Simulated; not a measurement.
# WSe₂ with one F guest: a guest moving over a lattice plane

How does the energy of WSe₂ with one F guest (13 atoms in the cell, cell charge −1) change over two coordinates at once? A grid of runs gives the map.

Computed with an electronic-structure code (DFT PBE+D3(BJ), scalar-relativistic, plane waves, PAW, unless a step's input says otherwise).

8 further runs of the same task are left out: 8 set aside as unsound or not needed.

## 1. The system as given

It takes space group P-6m2 (No. 187, hexagonal). The conventional cell has a = 3.279 Å, b = 3.279 Å, c = 7.006 Å, α = 90.00°, β = 90.00°, γ = 120.00°. W (site symmetry -6m2) has 6 Se at 2.53 Å as nearest neighbours. Se (site symmetry 3m) has 3 W at 2.53 Å as nearest neighbours.

As a file:

```
CELL_PARAMETERS angstrom
3.27899 0.00000 0.00000
-1.63949 2.83968 0.00000
0.00000 0.00000 7.00562
ATOMIC_POSITIONS crystal
W 0.00000 0.00000 0.00000
Se 0.33333 0.66667 0.24055
Se 0.33333 0.66667 0.75945
```

It goes back to an entry of the Materials Project, which need not be the stable form.

This cell was relaxed beforehand with the same method: volume 21.74 Å³/atom, gap on the mesh 1.34 eV.

## 2. F set at the widest place of the plane, host rigid

Input file input.yaml:

```yaml
crystal:
  lattice:
    - [3.2789855179, -5.6793695143, 0.0]
    - [-6.5579710358, 0.0, 0.0]
    - [0.0, 0.0, -7.0056196758]
  atoms:
    - { symbol: W, position: [0.0, 0.5, 1.0] }
    - { symbol: W, position: [0.5, 0.5, 1.0] }
    - { symbol: W, position: [0.0, 1.0, 1.0] }
    - { symbol: W, position: [0.5, 1.0, 1.0] }
    - { symbol: Se, position: [0.1666666667, 0.3333333333, 0.7594471778] }
    - { symbol: Se, position: [0.6666666667, 0.3333333333, 0.7594471778] }
    - { symbol: Se, position: [0.1666666667, 0.8333333333, 0.7594471778] }
    - { symbol: Se, position: [0.6666666667, 0.8333333333, 0.7594471778] }
    - { symbol: Se, position: [0.1666666667, 0.3333333333, 0.2405528222] }
    - { symbol: Se, position: [0.6666666667, 0.3333333333, 0.2405528222] }
    - { symbol: Se, position: [0.1666666667, 0.8333333333, 0.2405528222] }
    - { symbol: Se, position: [0.6666666667, 0.8333333333, 0.2405528222] }
    - { symbol: F, position: [0.4483535514, 0.5633737694, -0.4600566395] }
total_charge: -1
basis:
  ecutwfc: 420
kpoints:
  mp_grid: { grid: [6, 6, 4] }
hamiltonian:
  xc: pbe
  pseudopotentials: { kind: paw, paw: { folder: soft_1 } }
  dispersion: d3bj
scf:
  occupations: { method: gaussian, width: 0.05 }
output:
  forces: true
  stress: true
  eigenvalues: true
```

Started as:

```bash
$ dft run input.yaml --threads 4 --pin off --max-ram 8192MiB --backend cpu --events-out ev --progress --plain --runs-dir out
```

The log of the run, cut to the lines that bear on the results:

```text
Warning: RAYON_NUM_THREADS=4 ignored (pool sized by the plan → 4); use --threads N
[...]
Pseudopotentials: kind: paw
Pseudopotential: W, paw, valence charge 14, recommended cutoff 420 eV (normal), <dir>
Pseudopotential: Se, paw, valence charge 16, recommended cutoff 420 eV (normal), <dir>
Pseudopotential: F, paw, valence charge 7, recommended cutoff 420 eV (normal), <dir>
Functional definition: PBE
[...]
Crystal: 13 atoms, lattice volume = 260.925 Å³
Basis set: ecut = 420 eV, 5051 PW (Γ), exchange–correlation on 90×90×96 points (8 copies of the dense FFT grid, shifted against one another)
Bands: 116, of which v1, the nominal top of the filled ones, is band 96 counted from 1 (95 counted from 0)
Symmetry: 1 space group operations
[...]
E sigma→0 (E₀):  -86102.733619 eV
Fermi energy:    12.138846 eV
[...]
--- Forces (eV/Å), atoms counted from 1 ---
  atom   1  W      0.31967747     0.03981133    -0.04112486
  atom   2  W     -0.18473830     0.07640267    -0.18235996
  atom   3  W     -0.43172758     0.22850669    -0.42636074
  atom   4  W      0.13132992    -0.32840066    -0.05188093
  atom   5  Se     0.37706241     0.58031291    -0.53269067
  atom   6  Se     0.02709744    -0.00983979    -0.06599117
  atom   7  Se    -0.03438359     0.02201900     0.04037769
  atom   8  Se    -0.38316928    -0.68066543    -0.60519019
[...]
--- Stress (GPa, compression-positive) ---
       -0.524880       1.047769      -0.117592
        1.047769       0.656855       0.164376
       -0.117591       0.164375       3.211488
  P = ⅓ Tr σ = 1.1145 GPa (11.145 kbar)
--- Band table (eV; the first three rows and the last of 76) ---
[...]
```

It took 54 s on 4 threads of Intel Xeon Platinum 8488C (Sapphire Rapids), shared host; peak memory 1.9 GiB.

## 3. Setting up the map

Atoms count from 1 in the order of the input.

A guest moved over a lattice plane through the rigid host; the plane is (1 0 1) of the conventional cell, half-way across the widest gap between atomic layers, origin above Se9.

The axes are (1) place of F13 along a1: 6 values from 0.000 to 0.833, periodic; (2) place of F13 along a2: 6 values from 0.000 to 0.833, periodic.

Nothing else is relaxed (host rigid, guest held in the plane). Points are written as (first, second).

The two vectors of the plane (Å): (-1.639, -2.840, 7.006); (1.639, -2.840, 0.000).

Below, 8 of the grid's runs; all are launched alike.

## 4. Grid point (4/6, 0/6) of the map's two axes

input.yaml is that of step 2.

Started as:

```bash
$ dft run input.yaml --threads 4 --pin off --max-ram 8192MiB --backend cpu --events-out ev --progress --plain --runs-dir out
```

The log of the run, cut to the lines that bear on the results:

```text
Warning: RAYON_NUM_THREADS=4 ignored (pool sized by the plan → 4); use --threads N
[...]
[... 5 set-up lines as earlier in the session ...]
[...]
Crystal: 13 atoms, lattice volume = 260.925 Å³
[...]
  atom   5  Se     0.37706241     0.58031291    -0.53269067
  atom   6  Se     0.02709744    -0.00983979    -0.06599117
  atom   7  Se    -0.03438359     0.02201900     0.04037769
  atom   8  Se    -0.38316928    -0.68066543    -0.60519019
[...]
--- Stress (GPa, compression-positive) ---
       -0.524880       1.047769      -0.117592
        1.047769       0.656855       0.164376
       -0.117591       0.164375       3.211488
  P = ⅓ Tr σ = 1.1145 GPa (11.145 kbar)
--- Band table (eV; the first three rows and the last of 76) ---
[...]
```

It took 57 s on 4 threads of Intel Xeon Platinum 8488C (Sapphire Rapids), shared host; peak memory 2 GiB.

## 5. Grid point (0/6, 2/6) of the map's two axes

Changes to input.yaml since step 4:

```diff
@@ -18,3 +18,3 @@
     - { symbol: Se, position: [0.6666666667, 0.8333333333, 0.2405528222] }
-    - { symbol: F, position: [0.4483535514, 0.5633737694, -0.4600566395] }
+    - { symbol: F, position: [0.2816868847, 0.2300404361, 0.2066100271] }
 total_charge: -1
@@ -34 +34,5 @@
   eigenvalues: true
+  write_density: true
+  write_potential: true
+  elf: true
+  volumetric_format: npy
```

Started as:

```bash
$ dft run input.yaml --threads 4 --pin off --max-ram 8192MiB --backend cpu --events-out ev --progress --plain --runs-dir out
```

The log of the run, cut to the lines that bear on the results:

```text
[...]
SCF converged after 15 iterations
Free energy (F): -86085.795248 eV
[...]
E sigma→0 (E₀):  -86085.795105 eV
Entropy (-TS):   -0.000287 eV (-0.022 meV/atom)
Fermi energy:    12.751263 eV
[...]
--- Forces (eV/Å), atoms counted from 1 ---
  atom   1  W      0.04613959     0.00374601     0.56672194
  atom   2  W     -2.49871467    -2.00719072     3.36087709
  atom   3  W      0.44055136     2.91241827     3.01524690
[...]
  atom   5  Se     0.06480425    -0.03933854     0.02070256
  atom   6  Se     0.02738720     0.03260463    -0.00778030
  atom   7  Se    -0.02625686    -0.03697165     0.01709938
  atom   8  Se     0.28823246    -0.16619269    -0.15470794
[...]
--- Stress (GPa, compression-positive) ---
       41.911750     -20.215103       7.011779
      -20.215103      23.107167      -4.604138
        7.011781      -4.604140       7.230774
  P = ⅓ Tr σ = 24.0832 GPa (240.832 kbar)
--- Band table (eV; the first three rows and the last of 76) ---
[...]
```

It took 83 s on 4 threads of Intel Xeon Platinum 8488C (Sapphire Rapids), shared host; peak memory 1.9 GiB.

Density in a lattice plane of the grid's cell (edges 6.56 and 7.01 Å, at 0.333 of the third edge), which holds Se.

Ten even steps from ' ' (0.01 e/Å³) to '@' (54.83 e/Å³):
```
                                            
                                            
                                            
      --==..                ----            
      ##@@::              ..##@@..          
      ....                  ....            
                                            
                                            
                                            
                                            
                                            
                                            
                                            
      ....                  ....            
      ##@@::              ..##@@..          
      --==..                ----            
                                            
                                            
                                            
                                            
```
Columns run along the first of these edges and rows up along the second, over one cell in 22 and 20 even steps from the bottom left corner. Atoms in the plane (fractional): Se at (0.17, 0.76), Se at (0.67, 0.76), Se at (0.17, 0.24), Se at (0.67, 0.24).

ELF in the same plane.

Values, 12 rows by 12 columns:
```
0.24 0.52 0.52 0.51 0.24 0.15 0.26 0.53 0.53 0.53 0.25 0.15
0.63 0.71 0.44 0.70 0.62 0.21 0.61 0.71 0.42 0.71 0.61 0.20
0.68 0.58 0.09 0.58 0.68 0.19 0.66 0.58 0.08 0.58 0.66 0.19
0.63 0.84 0.82 0.84 0.63 0.09 0.62 0.84 0.81 0.84 0.62 0.09
0.29 0.73 0.82 0.74 0.30 0.03 0.30 0.74 0.82 0.74 0.30 0.03
0.03 0.07 0.09 0.07 0.03 0.01 0.03 0.06 0.07 0.06 0.03 0.01
0.27 0.81 0.89 0.71 0.10 0.02 0.32 0.75 0.82 0.75 0.34 0.03
0.54 0.87 0.85 0.64 0.14 0.06 0.53 0.85 0.81 0.84 0.65 0.08
0.55 0.60 0.08 0.35 0.67 0.31 0.45 0.60 0.08 0.58 0.69 0.17
0.55 0.72 0.46 0.39 0.65 0.31 0.40 0.72 0.43 0.70 0.62 0.21
0.23 0.56 0.54 0.25 0.10 0.09 0.22 0.53 0.53 0.51 0.24 0.13
0.19 0.19 0.22 0.28 0.27 0.36 0.24 0.20 0.17 0.20 0.25 0.37
```
Columns run along the first of these edges and rows up along the second, over one cell in 12 and 12 even steps from the bottom left corner. Atoms in the plane (fractional): Se at (0.17, 0.76), Se at (0.67, 0.76), Se at (0.17, 0.24), Se at (0.67, 0.24).

Both are smooth fields of the valence electrons: close to the nuclei they are not physical.

Maxima of ELF outside the ion cores: 0.92 beside Se, off the lines to its neighbours, 1.0 Å from Se; 0.83 beside F, off the lines to its neighbours, 0.6 Å from F; 0.81 on the Se–W line, 0.9 Å from Se.

## 6. Changing settings: starting moments, symmetry.detect false, scf.algorithm density_mixing, spin_polarized true

Input file input.yaml:

```yaml
crystal:
  lattice:
    - [3.2789855179, -5.6793695143, 0.0]
    - [-6.5579710358, 0.0, 0.0]
    - [0.0, 0.0, -7.0056196758]
  atoms:
    - { symbol: W, position: [0.0, 0.5, 1.0], spin: 0.2 }
    - { symbol: W, position: [0.5, 0.5, 1.0], spin: 0.2 }
    - { symbol: W, position: [0.0, 1.0, 1.0], spin: 0.2 }
    - { symbol: W, position: [0.5, 1.0, 1.0], spin: 0.2 }
    - { symbol: Se, position: [0.1666666667, 0.3333333333, 0.7594471778], spin: 0.2 }
    - { symbol: Se, position: [0.6666666667, 0.3333333333, 0.7594471778], spin: 0.2 }
    - { symbol: Se, position: [0.1666666667, 0.8333333333, 0.7594471778], spin: 0.2 }
    - { symbol: Se, position: [0.6666666667, 0.8333333333, 0.7594471778], spin: 0.2 }
    - { symbol: Se, position: [0.1666666667, 0.3333333333, 0.2405528222], spin: 0.2 }
    - { symbol: Se, position: [0.6666666667, 0.3333333333, 0.2405528222], spin: 0.2 }
    - { symbol: Se, position: [0.1666666667, 0.8333333333, 0.2405528222], spin: 0.2 }
    - { symbol: Se, position: [0.6666666667, 0.8333333333, 0.2405528222], spin: 0.2 }
    - { symbol: F, position: [0.2816868847, 0.2300404361, 0.2066100271], spin: 0.2 }
  symmetry: { detect: false }
total_charge: -1
basis:
  ecutwfc: 420
kpoints:
  mp_grid: { grid: [6, 6, 4] }
hamiltonian:
  xc: pbe
  pseudopotentials: { kind: paw, paw: { folder: soft_1 } }
  dispersion: d3bj
scf:
  occupations: { method: gaussian, width: 0.05 }
  algorithm: density_mixing
output:
  forces: true
  eigenvalues: true
  stress: true
magnetization:
  spin_polarized: true
```

Started as:

```bash
$ dft run input.yaml --threads 4 --pin off --max-ram 8192MiB --backend cpu --events-out ev --progress --plain --runs-dir out
```

The log of the run, cut to the lines that bear on the results:

```text
Warning: RAYON_NUM_THREADS=4 ignored (pool sized by the plan → 4); use --threads N
[...]
[... 5 set-up lines as earlier in the session ...]
[...]
Crystal: 13 atoms, lattice volume = 260.925 Å³
Basis set: ecut = 420 eV, 5051 PW (Γ), exchange–correlation on 90×90×96 points (8 copies of the dense FFT grid, shifted against one another)
[...]
WARN: the starting moments were not kept: the SCF closed with an absolute magnetisation of 4.2e-7 μB, where they sum to 2.6 μB in size (13 sites). That is at most 0.1 of that sum. Measured as dr2_m measures the in/out step, that magnetisation stands 9.4e-15 eV from none, at or under the [...]
  atom   2  W     -2.49873529    -2.00717749     3.36087030
  atom   3  W      0.44052876     2.91243236     3.01522414
  atom   4  W      0.69292746    -0.41749181    -0.04631342
  atom   5  Se     0.06478333    -0.03934458     0.02063694
  atom   6  Se     0.02733843     0.03257090    -0.00780970
  atom   7  Se    -0.02624001    -0.03692329     0.01708355
  atom   8  Se     0.28828625    -0.16620670    -0.15473492
[...]
--- Stress (GPa, compression-positive) ---
       41.912499     -20.215303       7.011752
      -20.215304      23.107668      -4.604058
        7.011751      -4.604058       7.232176
  P = ⅓ Tr σ = 24.0841 GPa (240.841 kbar)
--- Band table (eV; the first three rows and the last of 152) ---
[...]
```

It took 2.9 min on 4 threads of Intel Xeon Platinum 8488C (Sapphire Rapids), shared host; peak memory 3.2 GiB.

```tsv
run	ending	energy change	pressure (GPa)	gap (eV)	force (eV/Å)	cycles	time
step 5	converged	0	24.1	0.11	66.25	15	83 s
variant	converged	0.0 meV/atom	24.1	0.11	66.25	18	2.9 min
```

With the changed spin polarisation, use of symmetry and solver the energy stays within 0.5 meV/atom: no moment survives, so both runs end on the same non-magnetic state.

[end of part 1 of 3]
